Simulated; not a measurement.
# Mg (Im-3m): an equation of state far from equilibrium

Aim: energy and pressure of Mg (Im-3m) over a wide range of volumes, and a fit.

Program: an electronic-structure code. Level of theory: DFT PBE, scalar-relativistic, plane waves, PAW. These are calculated values, not measurements.

## (1) Starting point

Symmetry: Im-3m, No. 229, cubic system. Conventional cell: a = 3.580 Å, b = 3.580 Å, c = 3.580 Å, α = 90.00°, β = 90.00°, γ = 90.00°. Around Mg (site symmetry m-3m) lie 8 Mg at 3.10 Å.

As a file:

```cif
data_structure
_symmetry_space_group_name_H-M 'P 1'
_symmetry_Int_Tables_number 1
_cell_length_a 3.1002
_cell_length_b 3.1002
_cell_length_c 3.1002
_cell_angle_alpha 109.471
_cell_angle_beta 109.471
_cell_angle_gamma 109.471
_cell_volume 22.94
loop_
_atom_site_label
_atom_site_type_symbol
_atom_site_fract_x
_atom_site_fract_y
_atom_site_fract_z
_atom_site_occupancy
Mg1 Mg 0.00000 0.00000 0.00000 1
```

This cell comes from an earlier session at PBE: 22.939 Å³/atom at -0.01 GPa, on a 18×18×18 mesh.

## (2) Volume × 0.96

input.yaml reads:

```yaml
crystal:
  lattice:
    - [-1.7657346569, 1.7657346569, 1.7657346569]
    - [1.7657346569, -1.7657346569, 1.7657346569]
    - [1.7657346569, 1.7657346569, -1.7657346569]
  atoms:
    - { symbol: Mg, position: [0.0, 0.0, 0.0] }
basis:
  ecutwfc: 420
  ecutrho_ratio: 4
kpoints:
  mp_grid: { grid: [18, 18, 18] }
hamiltonian:
  xc: pbe
scf:
  occupations: { method: gaussian, width: 0.05 }
output:
  forces: true
  stress: true
  eigenvalues: true
```

Command:

```
> dft run input.yaml --threads 1 --pin off --max-ram 2560MiB --backend cpu --events-out ev --progress --plain --runs-dir out
```

Log:

```text
Warning: RAYON_NUM_THREADS=1 ignored (pool sized by the plan → 1); use --threads N
Engine: dft, x86_64-unknown-linux-gnu
Pseudopotentials: kind: paw
Pseudopotential: Mg, paw, valence charge 10, recommended cutoff 420 eV (normal), Mg.paw
Functional definition: PBE
  parameter kappa = 0.804
  parameter beta = 0.06672455060314922
  exchange = pbe_x(kappa = kappa, mu = beta*pi^2/3)
  correlation = pbe_c(beta = beta)
Crystal: 1 atoms, lattice volume = 22.021 Å³
Basis set: ecut = 420 eV, 429 PW (Γ), exchange–correlation on 48×48×48 points (8 copies of the dense FFT grid, shifted against one another)
Bands: 9, of which v1, the nominal top of the filled ones, is band 5 counted from 1 (4 counted from 0)
Symmetry: 48 space group operations
Space group: Im-3m (ITA 229), of the structure as read, at distance tolerance 2.8e-5 Å
k-points: 195 of 5832
Non-local potential: Mg, projectors of the file, l = 0: 3, l = 1: 2, l = 2: 1
PAW form: soft (Blöchl's): semilocal exchange-correlation on the pseudo side does not see the compensation charge
PAW one-centre angular grid: Mg, 110 points (default); XC on 64 Gauss nodes
Initial density: superposition of atomic densities (neutral atoms: chi_scale 0, normalization atom), corrected by the library's trained network
Initial wavefunctions: pseudopotential atomic-orbital guess
Functional: x = pbe(κ = 0.804, μ = 0.2195149727645171), c = pbe(β = 0.06672455060314922)
SCF iter   1: F=—  HF=-1923.769990 eV  |F-HF|=—  |Δ(HF+E_count)|=         —  Δρ=3.03e-4  dr2=7.80e-6  ethr=1.77e-3  ⟨swp⟩=6.0  Hψ=12614  notcnv=0
preconditioner: auto → none  [insulator: Δε(μ)=0.055 eV  Ē_g=10.281 eV  σ=0.050 eV  W_gap=0.53  n_scr=0 (ndim 8)  ℏωp=11.2 eV  f_vac=0.000  D(μ)=0.52/eV (n_scr^D=0)  ε∞_Penn≈2.2]
SCF iter   2: F=—  HF=-1923.770083 eV  |F-HF|=—  |Δ(HF+E_count)|=   9.23e-5  Δρ=1.72e-4  dr2=1.84e-6  ethr=7.80e-8  ⟨swp⟩=2.9  Hψ=4492  notcnv=0
SCF iter   3: F=—  HF=-1923.770086 eV  |F-HF|=—  |Δ(HF+E_count)|=   2.72e-6  Δρ=4.90e-5  dr2=1.82e-7  ethr=1.84e-8  ⟨swp⟩=2.0  Hψ=2518  notcnv=0  defer=2
iter 4 did not close the SCF: its close was put off for the readings that it lacked (scf_convergence_deferred on its scf_iter line)
SCF iter   4: F=-1923.770086 eV  HF=-1923.770086 eV  |F-HF|=3.69e-8  |Δ(HF+E_count)|=   5.86e-7  Δρ=1.61e-5  dr2=1.74e-8  ethr=1.82e-9  ⟨swp⟩=2.9  Hψ=2712  notcnv=0  defer=2
iter 5 did not close the SCF: its close was put off for the readings that it lacked (scf_convergence_deferred on its scf_iter line)
SCF iter   5: F=-1923.770086 eV  HF=-1923.770086 eV  |F-HF|=3.79e-10  |Δ(HF+E_count)|=   2.31e-8  Δρ=1.75e-6  dr2=1.80e-10  ethr=1.74e-10  ⟨swp⟩=2.0  Hψ=2624  notcnv=0  defer=2
SCF iter   6: F=-1923.770086 eV  HF=-1923.770086 eV  |F-HF|=2.77e-11  |Δ(HF+E_count)|=  2.17e-10  Δρ=4.04e-7  dr2=1.11e-11  ethr=1.80e-12  ⟨swp⟩=1.3  Hψ=5426  notcnv=0
SCF 1 converged in 6 iterations: F = -1923.770086 eV  dr2 = 1.11e-11
SCF converged after 6 iterations
Free energy (F): -1923.770086 eV
Harris-Foulkes:  -1923.770086 eV  (|F-HF|=2.77e-11)
Internal energy: -1923.769432 eV  (E = F + TS)
E sigma→0 (E₀):  -1923.769759 eV
Entropy (-TS):   -0.000654 eV (-0.654 meV/atom)
Fermi energy:    6.008877 eV
--- Per-component energies (eV) ---
  E_band       = -353.848117
  E_kinetic    = 75.090970
  E_local      = -1603.527272  (includes V_loc(G=0)·N_el)
  E_nonlocal   = 95.722152
  E_hartree    = 571.922486
  E_xc         = -28.573302
  E_vxc        = -36.867491  (∫ρ·V_xc dr)
  E_paw        = -292.451655  (= ΣΔE_a)
  E_vpaw       = -28.111306  (= ΣTr[D̂ρ^β])
  E_aug_tail   = -0.000003  (compensation charges beyond the density's cutoff)
  E_ewald      = -741.952808
  E_smearing   = -0.000654  (= −TS)
  E_closure    = -0.000000  (closes the sum)
  Σ components = -1923.770086   (vs F -1923.770086, Δ=0.00e0)
--- Forces (eV/Å), atoms counted from 1 ---
  atom   1  Mg     0.00000000     0.00000000    -0.00000000
  max |Σ_I F_I| component: 6.37e-32 eV/Å
--- Stress (GPa, compression-positive) ---
        1.554554       0.000000      -0.000000
       -0.000000       1.554554       0.000000
       -0.000000      -0.000000       1.554554
  P = ⅓ Tr σ = 1.5546 GPa (15.546 kbar)
--- Band table (eV; the first three rows and the last of 195) ---
  k-point 0: bands = ["-69.9698", "-36.7034", "-36.7034", "-36.7034", "-1.1093", "19.2972", "19.2972", "19.2972", "21.3582"]
  k-point 1: bands = ["-69.9697", "-36.7046", "-36.7038", "-36.7034", "-1.0343", "18.4089", "18.8997", "18.9532", "20.5705"]
  k-point 2: bands = ["-69.9693", "-36.7079", "-36.7050", "-36.7034", "-0.8096", "16.5623", "18.1057", "18.2954", "19.6365"]
  k-point 194: bands = ["-69.9627", "-36.7323", "-36.7323", "-36.7323", "9.9961", "9.9961", "9.9961", "10.0279", "10.0279"]
```

Run time: 4.2 s. Hardware: 1 thread of AMD EPYC (Zen 3), shared host; peak memory 0.32 GiB.

This gives: volume 22.021 Å³/atom, pressure 1.55 GPa, no gap.

## (3) Volume × 1.04

input.yaml, as its differences from that of step 2:

```diff
@@ -2,5 +2,5 @@
   lattice:
-    - [-1.7657346569, 1.7657346569, 1.7657346569]
-    - [1.7657346569, -1.7657346569, 1.7657346569]
-    - [1.7657346569, 1.7657346569, -1.7657346569]
+    - [-1.8134801655, 1.8134801655, 1.8134801655]
+    - [1.8134801655, -1.8134801655, 1.8134801655]
+    - [1.8134801655, 1.8134801655, -1.8134801655]
   atoms:
```

Command:

```
> dft run input.yaml --threads 1 --pin off --max-ram 2560MiB --backend cpu --events-out ev --progress --plain --runs-dir out
```

Log:

```text
Warning: RAYON_NUM_THREADS=1 ignored (pool sized by the plan → 1); use --threads N
Engine: dft, x86_64-unknown-linux-gnu
Pseudopotentials: kind: paw
Pseudopotential: Mg, paw, valence charge 10, recommended cutoff 420 eV (normal), Mg.paw
Functional definition: PBE
  parameter kappa = 0.804
  parameter beta = 0.06672455060314922
  exchange = pbe_x(kappa = kappa, mu = beta*pi^2/3)
  correlation = pbe_c(beta = beta)
Crystal: 1 atoms, lattice volume = 23.856 Å³
Basis set: ecut = 420 eV, 459 PW (Γ), exchange–correlation on 48×48×48 points (8 copies of the dense FFT grid, shifted against one another)
Bands: 9, of which v1, the nominal top of the filled ones, is band 5 counted from 1 (4 counted from 0)
Symmetry: 48 space group operations
Space group: Im-3m (ITA 229), of the structure as read, at distance tolerance 2.9e-5 Å
k-points: 195 of 5832
Non-local potential: Mg, projectors of the file, l = 0: 3, l = 1: 2, l = 2: 1
PAW form: soft (Blöchl's): semilocal exchange-correlation on the pseudo side does not see the compensation charge
PAW one-centre angular grid: Mg, 110 points (default); XC on 64 Gauss nodes
Initial density: superposition of atomic densities (neutral atoms: chi_scale 0, normalization atom), corrected by the library's trained network
Initial wavefunctions: pseudopotential atomic-orbital guess
Functional: x = pbe(κ = 0.804, μ = 0.2195149727645171), c = pbe(β = 0.06672455060314922)
SCF iter   1: F=—  HF=-1923.770467 eV  |F-HF|=—  |Δ(HF+E_count)|=         —  Δρ=4.24e-4  dr2=3.18e-5  ethr=1.77e-3  ⟨swp⟩=6.0  Hψ=12663  notcnv=0
preconditioner: auto → none  [metal: Δε(μ)=0.013 eV  Ē_g=9.774 eV  σ=0.050 eV  W_gap=0.15  n_scr=0 (ndim 8)  ℏωp=10.8 eV  f_vac=0.000  D(μ)=0.43/eV (n_scr^D=0)]
SCF iter   2: F=—  HF=-1923.770562 eV  |F-HF|=—  |Δ(HF+E_count)|=   9.51e-5  Δρ=2.21e-4  dr2=5.19e-6  ethr=3.18e-7  ⟨swp⟩=2.7  Hψ=4463  notcnv=0
SCF iter   3: F=—  HF=-1923.770565 eV  |F-HF|=—  |Δ(HF+E_count)|=   2.60e-6  Δρ=8.38e-5  dr2=8.71e-7  ethr=5.19e-8  ⟨swp⟩=2.0  Hψ=2523  notcnv=0
iter 4 did not close the SCF: its close was put off for the readings that it lacked (scf_convergence_deferred on its scf_iter line)
SCF iter   4: F=-1923.770566 eV  HF=-1923.770566 eV  |F-HF|=2.01e-8  |Δ(HF+E_count)|=   1.04e-6  Δρ=1.25e-5  dr2=1.15e-8  ethr=8.71e-9  ⟨swp⟩=2.8  Hψ=2467  notcnv=0
iter 5 did not close the SCF: its close was put off for the readings that it lacked (scf_convergence_deferred on its scf_iter line)
SCF iter   5: F=-1923.770566 eV  HF=-1923.770566 eV  |F-HF|=1.77e-11  |Δ(HF+E_count)|=   1.17e-8  Δρ=6.47e-7  dr2=2.69e-11  ethr=1.15e-10  ⟨swp⟩=2.0  Hψ=2710  notcnv=0
SCF iter   6: F=-1923.770566 eV  HF=-1923.770566 eV  |F-HF|=6.82e-13  |Δ(HF+E_count)|=    0.00e0  Δρ=3.59e-8  dr2=1.23e-13  ethr=1.00e-12  ⟨swp⟩=1.2  Hψ=5492  notcnv=0
SCF 1 converged in 6 iterations: F = -1923.770566 eV  dr2 = 1.23e-13
SCF converged after 6 iterations
Free energy (F): -1923.770566 eV
Harris-Foulkes:  -1923.770566 eV  (|F-HF|=6.82e-13)
Internal energy: -1923.770021 eV  (E = F + TS)
E sigma→0 (E₀):  -1923.770293 eV
Entropy (-TS):   -0.000545 eV (-0.545 meV/atom)
Fermi energy:    5.346756 eV
--- Per-component energies (eV) ---
  E_band       = -361.089412
  E_kinetic    = 74.561166
  E_local      = -1635.097506  (includes V_loc(G=0)·N_el)
  E_nonlocal   = 95.733854
  E_hartree    = 584.360148
  E_xc         = -28.244813
  E_vxc        = -36.428851  (∫ρ·V_xc dr)
  E_paw        = -292.664275  (= ΣΔE_a)
  E_vpaw       = -28.578354  (= ΣTr[D̂ρ^β])
  E_aug_tail   = -0.000003  (compensation charges beyond the density's cutoff)
  E_ewald      = -722.418592
  E_smearing   = -0.000545  (= −TS)
  E_closure    = -0.000000  (closes the sum)
  Σ components = -1923.770566   (vs F -1923.770566, Δ=0.00e0)
--- Forces (eV/Å), atoms counted from 1 ---
  atom   1  Mg     0.00000000     0.00000000    -0.00000000
  max |Σ_I F_I| component: 5.75e-32 eV/Å
--- Stress (GPa, compression-positive) ---
       -1.280132       0.000000      -0.000000
        0.000000      -1.280132      -0.000000
       -0.000000       0.000000      -1.280132
  P = ⅓ Tr σ = -1.2801 GPa (-12.801 kbar)
--- Band table (eV; the first three rows and the last of 195) ---
  k-point 0: bands = ["-70.7430", "-37.4824", "-37.4824", "-37.4824", "-1.4237", "18.0958", "18.0958", "18.0958", "19.9738"]
  k-point 1: bands = ["-70.7429", "-37.4832", "-37.4827", "-37.4824", "-1.3526", "17.2018", "17.6987", "17.7235", "19.1853"]
  k-point 2: bands = ["-70.7427", "-37.4857", "-37.4835", "-37.4823", "-1.1398", "15.4257", "16.9760", "17.0041", "18.3061"]
  k-point 194: bands = ["-70.7382", "-37.5036", "-37.5036", "-37.5036", "9.0992", "9.0992", "9.0992", "9.3437", "9.3437"]
```

Wall time 3.8 s (1 thread of AMD EPYC (Zen 3), shared host); peak memory 0.32 GiB.

Result: volume 23.856 Å³/atom, pressure -1.28 GPa, no gap.

## (4) Volume × 0.92

input.yaml, as its differences from that of step 3:

```diff
@@ -2,5 +2,5 @@
   lattice:
-    - [-1.8134801655, 1.8134801655, 1.8134801655]
-    - [1.8134801655, -1.8134801655, 1.8134801655]
-    - [1.8134801655, 1.8134801655, -1.8134801655]
+    - [-1.7408618416, 1.7408618416, 1.7408618416]
+    - [1.7408618416, -1.7408618416, 1.7408618416]
+    - [1.7408618416, 1.7408618416, -1.7408618416]
   atoms:
```

Command:

```
> dft run input.yaml --threads 1 --pin off --max-ram 2560MiB --backend cpu --events-out ev --progress --plain --runs-dir out
```

Log:

```text
Warning: RAYON_NUM_THREADS=1 ignored (pool sized by the plan → 1); use --threads N
Engine: dft, x86_64-unknown-linux-gnu
Pseudopotentials: kind: paw
Pseudopotential: Mg, paw, valence charge 10, recommended cutoff 420 eV (normal), Mg.paw
Functional definition: PBE
  parameter kappa = 0.804
  parameter beta = 0.06672455060314922
  exchange = pbe_x(kappa = kappa, mu = beta*pi^2/3)
  correlation = pbe_c(beta = beta)
Crystal: 1 atoms, lattice volume = 21.103 Å³
Basis set: ecut = 420 eV, 381 PW (Γ), exchange–correlation on 48×48×48 points (8 copies of the dense FFT grid, shifted against one another)
Bands: 9, of which v1, the nominal top of the filled ones, is band 5 counted from 1 (4 counted from 0)
Symmetry: 48 space group operations
Space group: Im-3m (ITA 229), of the structure as read, at distance tolerance 2.8e-5 Å
k-points: 195 of 5832
Non-local potential: Mg, projectors of the file, l = 0: 3, l = 1: 2, l = 2: 1
PAW form: soft (Blöchl's): semilocal exchange-correlation on the pseudo side does not see the compensation charge
PAW one-centre angular grid: Mg, 110 points (default); XC on 64 Gauss nodes
Initial density: superposition of atomic densities (neutral atoms: chi_scale 0, normalization atom), corrected by the library's trained network
Initial wavefunctions: pseudopotential atomic-orbital guess
Functional: x = pbe(κ = 0.804, μ = 0.2195149727645171), c = pbe(β = 0.06672455060314922)
SCF iter   1: F=—  HF=-1923.755816 eV  |F-HF|=—  |Δ(HF+E_count)|=         —  Δρ=2.75e-4  dr2=3.76e-6  ethr=1.77e-3  ⟨swp⟩=5.9  Hψ=12544  notcnv=0
preconditioner: auto → none  [metal: Δε(μ)=0.033 eV  Ē_g=10.562 eV  σ=0.050 eV  W_gap=0.34  n_scr=0 (ndim 8)  ℏωp=11.4 eV  f_vac=0.000  D(μ)=0.55/eV (n_scr^D=0)]
SCF iter   2: F=—  HF=-1923.755885 eV  |F-HF|=—  |Δ(HF+E_count)|=   6.93e-5  Δρ=1.50e-4  dr2=1.14e-6  ethr=3.76e-8  ⟨swp⟩=2.8  Hψ=4478  notcnv=0
SCF iter   3: F=—  HF=-1923.755890 eV  |F-HF|=—  |Δ(HF+E_count)|=   4.42e-6  Δρ=8.31e-5  dr2=4.53e-7  ethr=1.14e-8  ⟨swp⟩=2.0  Hψ=2711  notcnv=0  defer=2
iter 4 did not close the SCF: its close was put off for the readings that it lacked (scf_convergence_deferred on its scf_iter line)
SCF iter   4: F=-1923.755889 eV  HF=-1923.755889 eV  |F-HF|=1.12e-7  |Δ(HF+E_count)|=   6.49e-7  Δρ=2.75e-5  dr2=4.66e-8  ethr=4.53e-9  ⟨swp⟩=2.0  Hψ=2520  notcnv=0  defer=2
iter 5 did not close the SCF: its close was put off for the readings that it lacked (scf_convergence_deferred on its scf_iter line)
SCF iter   5: F=-1923.755889 eV  HF=-1923.755889 eV  |F-HF|=1.62e-10  |Δ(HF+E_count)|=   7.39e-8  Δρ=1.18e-6  dr2=8.26e-11  ethr=4.66e-10  ⟨swp⟩=2.0  Hψ=2564  notcnv=0  defer=2
SCF iter   6: F=-1923.755889 eV  HF=-1923.755889 eV  |F-HF|=7.32e-11  |Δ(HF+E_count)|=  2.11e-11  Δρ=6.52e-7  dr2=2.23e-11  ethr=1.00e-12  ⟨swp⟩=1.2  Hψ=5240  notcnv=0
SCF 1 converged in 6 iterations: F = -1923.755889 eV  dr2 = 2.23e-11
SCF converged after 6 iterations
Free energy (F): -1923.755889 eV
Harris-Foulkes:  -1923.755889 eV  (|F-HF|=7.32e-11)
Internal energy: -1923.755207 eV  (E = F + TS)
E sigma→0 (E₀):  -1923.755548 eV
Entropy (-TS):   -0.000682 eV (-0.682 meV/atom)
Fermi energy:    6.385576 eV
--- Per-component energies (eV) ---
  E_band       = -349.823465
  E_kinetic    = 75.391699
  E_local      = -1586.478413  (includes V_loc(G=0)·N_el)
  E_nonlocal   = 95.723251
  E_hartree    = 565.246009
  E_xc         = -28.754545
  E_vxc        = -37.109819  (∫ρ·V_xc dr)
  E_paw        = -292.329638  (= ΣΔE_a)
  E_vpaw       = -27.842361  (= ΣTr[D̂ρ^β])
  E_aug_tail   = -0.000003  (compensation charges beyond the density's cutoff)
  E_ewald      = -752.553566
  E_smearing   = -0.000682  (= −TS)
  E_closure    = -0.000000  (closes the sum)
  Σ components = -1923.755889   (vs F -1923.755889, Δ=0.00e0)
--- Forces (eV/Å), atoms counted from 1 ---
  atom   1  Mg     0.00000000    -0.00000000     0.00000000
  max |Σ_I F_I| component: 6.78e-32 eV/Å
--- Stress (GPa, compression-positive) ---
        3.468501       0.000000      -0.000000
       -0.000000       3.468501      -0.000000
       -0.000000       0.000000       3.468501
  P = ⅓ Tr σ = 3.4685 GPa (34.685 kbar)
--- Band table (eV; the first three rows and the last of 195) ---
  k-point 0: bands = ["-69.5413", "-36.2711", "-36.2711", "-36.2711", "-0.9285", "19.9651", "19.9651", "19.9651", "22.0710"]
  k-point 1: bands = ["-69.5412", "-36.2725", "-36.2716", "-36.2711", "-0.8513", "19.0757", "19.5534", "19.6457", "21.3187"]
  k-point 2: bands = ["-69.5408", "-36.2765", "-36.2730", "-36.2711", "-0.6201", "17.1904", "18.7335", "19.0095", "20.3652"]
  k-point 194: bands = ["-69.5327", "-36.3050", "-36.3050", "-36.3050", "10.4089", "10.4089", "10.5006", "10.5006", "10.5006"]
```

Wall time 3.2 s (1 thread of AMD EPYC (Zen 3), shared host); peak memory 0.31 GiB.

This gives: volume 21.103 Å³/atom, pressure 3.47 GPa, no gap.

## (5) Volume × 0.88

input.yaml, as its differences from that of step 4:

```diff
@@ -2,5 +2,5 @@
   lattice:
-    - [-1.7408618416, 1.7408618416, 1.7408618416]
-    - [1.7408618416, -1.7408618416, 1.7408618416]
-    - [1.7408618416, 1.7408618416, -1.7408618416]
+    - [-1.7152572128, 1.7152572128, 1.7152572128]
+    - [1.7152572128, -1.7152572128, 1.7152572128]
+    - [1.7152572128, 1.7152572128, -1.7152572128]
   atoms:
```

Command:

```
> dft run input.yaml --threads 1 --pin off --max-ram 2560MiB --backend cpu --events-out ev --progress --plain --runs-dir out
```

Log:

```text
Warning: RAYON_NUM_THREADS=1 ignored (pool sized by the plan → 1); use --threads N
Engine: dft, x86_64-unknown-linux-gnu
Pseudopotentials: kind: paw
Pseudopotential: Mg, paw, valence charge 10, recommended cutoff 420 eV (normal), Mg.paw
Functional definition: PBE
  parameter kappa = 0.804
  parameter beta = 0.06672455060314922
  exchange = pbe_x(kappa = kappa, mu = beta*pi^2/3)
  correlation = pbe_c(beta = beta)
Crystal: 1 atoms, lattice volume = 20.186 Å³
Basis set: ecut = 420 eV, 381 PW (Γ), exchange–correlation on 40×40×40 points (8 copies of the dense FFT grid, shifted against one another)
Bands: 9, of which v1, the nominal top of the filled ones, is band 5 counted from 1 (4 counted from 0)
Symmetry: 48 space group operations
Space group: Im-3m (ITA 229), of the structure as read, at distance tolerance 2.7e-5 Å
k-points: 195 of 5832
Non-local potential: Mg, projectors of the file, l = 0: 3, l = 1: 2, l = 2: 1
PAW form: soft (Blöchl's): semilocal exchange-correlation on the pseudo side does not see the compensation charge
PAW one-centre angular grid: Mg, 110 points (default); XC on 64 Gauss nodes
Initial density: superposition of atomic densities (neutral atoms: chi_scale 0, normalization atom), corrected by the library's trained network
Initial wavefunctions: pseudopotential atomic-orbital guess
Functional: x = pbe(κ = 0.804, μ = 0.2195149727645171), c = pbe(β = 0.06672455060314922)
SCF iter   1: F=—  HF=-1923.729492 eV  |F-HF|=—  |Δ(HF+E_count)|=         —  Δρ=2.71e-4  dr2=3.40e-6  ethr=1.77e-3  ⟨swp⟩=5.9  Hψ=12546  notcnv=0
preconditioner: auto → none  [metal: Δε(μ)=0.012 eV  Ē_g=10.871 eV  σ=0.050 eV  W_gap=0.14  n_scr=0 (ndim 8)  ℏωp=11.7 eV  f_vac=0.000  D(μ)=0.61/eV (n_scr^D=0)]
SCF iter   2: F=—  HF=-1923.729543 eV  |F-HF|=—  |Δ(HF+E_count)|=   5.06e-5  Δρ=1.34e-4  dr2=7.61e-7  ethr=3.40e-8  ⟨swp⟩=2.8  Hψ=4471  notcnv=0
SCF iter   3: F=—  HF=-1923.729547 eV  |F-HF|=—  |Δ(HF+E_count)|=   4.31e-6  Δρ=5.54e-5  dr2=1.78e-7  ethr=7.61e-9  ⟨swp⟩=2.0  Hψ=2714  notcnv=0  defer=2
iter 4 did not close the SCF: its close was put off for the readings that it lacked (scf_convergence_deferred on its scf_iter line)
SCF iter   4: F=-1923.729547 eV  HF=-1923.729547 eV  |F-HF|=4.93e-8  |Δ(HF+E_count)|=   2.82e-7  Δρ=2.00e-5  dr2=2.33e-8  ethr=1.78e-9  ⟨swp⟩=2.0  Hψ=2544  notcnv=0  defer=2
iter 5 did not close the SCF: its close was put off for the readings that it lacked (scf_convergence_deferred on its scf_iter line)
SCF iter   5: F=-1923.729547 eV  HF=-1923.729547 eV  |F-HF|=3.47e-10  |Δ(HF+E_count)|=   3.13e-8  Δρ=1.83e-6  dr2=2.09e-10  ethr=2.33e-10  ⟨swp⟩=2.0  Hψ=2526  notcnv=0  defer=2
SCF iter   6: F=-1923.729547 eV  HF=-1923.729547 eV  |F-HF|=1.14e-12  |Δ(HF+E_count)|=  2.40e-10  Δρ=8.89e-8  dr2=4.44e-13  ethr=2.09e-12  ⟨swp⟩=1.7  Hψ=5332  notcnv=0
SCF 1 converged in 6 iterations: F = -1923.729547 eV  dr2 = 4.44e-13
SCF converged after 6 iterations
Free energy (F): -1923.729547 eV
Harris-Foulkes:  -1923.729547 eV  (|F-HF|=1.14e-12)
Internal energy: -1923.728782 eV  (E = F + TS)
E sigma→0 (E₀):  -1923.729164 eV
Entropy (-TS):   -0.000765 eV (-0.765 meV/atom)
Fermi energy:    6.794472 eV
--- Per-component energies (eV) ---
  E_band       = -345.490982
  E_kinetic    = 75.720128
  E_local      = -1568.468618  (includes V_loc(G=0)·N_el)
  E_nonlocal   = 95.728639
  E_hartree    = 558.221457
  E_xc         = -28.948636
  E_vxc        = -37.369534  (∫ρ·V_xc dr)
  E_paw        = -292.194384  (= ΣΔE_a)
  E_vpaw       = -27.544514  (= ΣTr[D̂ρ^β])
  E_aug_tail   = -0.000002  (compensation charges beyond the density's cutoff)
  E_ewald      = -763.787365
  E_smearing   = -0.000765  (= −TS)
  E_closure    = -0.000000  (closes the sum)
  Σ components = -1923.729547   (vs F -1923.729547, Δ=0.00e0)
--- Forces (eV/Å), atoms counted from 1 ---
  atom   1  Mg     0.00000000     0.00000000    -0.00000000
  max |Σ_I F_I| component: 5.85e-32 eV/Å
--- Stress (GPa, compression-positive) ---
        5.809098      -0.000000      -0.000000
       -0.000000       5.809098       0.000000
       -0.000000       0.000000       5.809098
  P = ⅓ Tr σ = 5.8091 GPa (58.091 kbar)
--- Band table (eV; the first three rows and the last of 195) ---
  k-point 0: bands = ["-69.0813", "-35.8065", "-35.8065", "-35.8065", "-0.7288", "20.6841", "20.6841", "20.6841", "22.8385"]
  k-point 1: bands = ["-69.0811", "-35.8081", "-35.8070", "-35.8065", "-0.6492", "19.7914", "20.2575", "20.3883", "22.0943"]
  k-point 2: bands = ["-69.0806", "-35.8128", "-35.8087", "-35.8064", "-0.4110", "17.8650", "19.4100", "19.7765", "21.1435"]
  k-point 194: bands = ["-69.0705", "-35.8463", "-35.8463", "-35.8463", "10.8203", "10.8203", "11.0492", "11.0492", "11.0492"]
```

Wall time 4 s (1 thread of AMD EPYC (Zen 3), shared host); peak memory 0.31 GiB.

In short: volume 20.186 Å³/atom, pressure 5.81 GPa, a metal on this mesh.

(Part 1 of 2 ends here.)
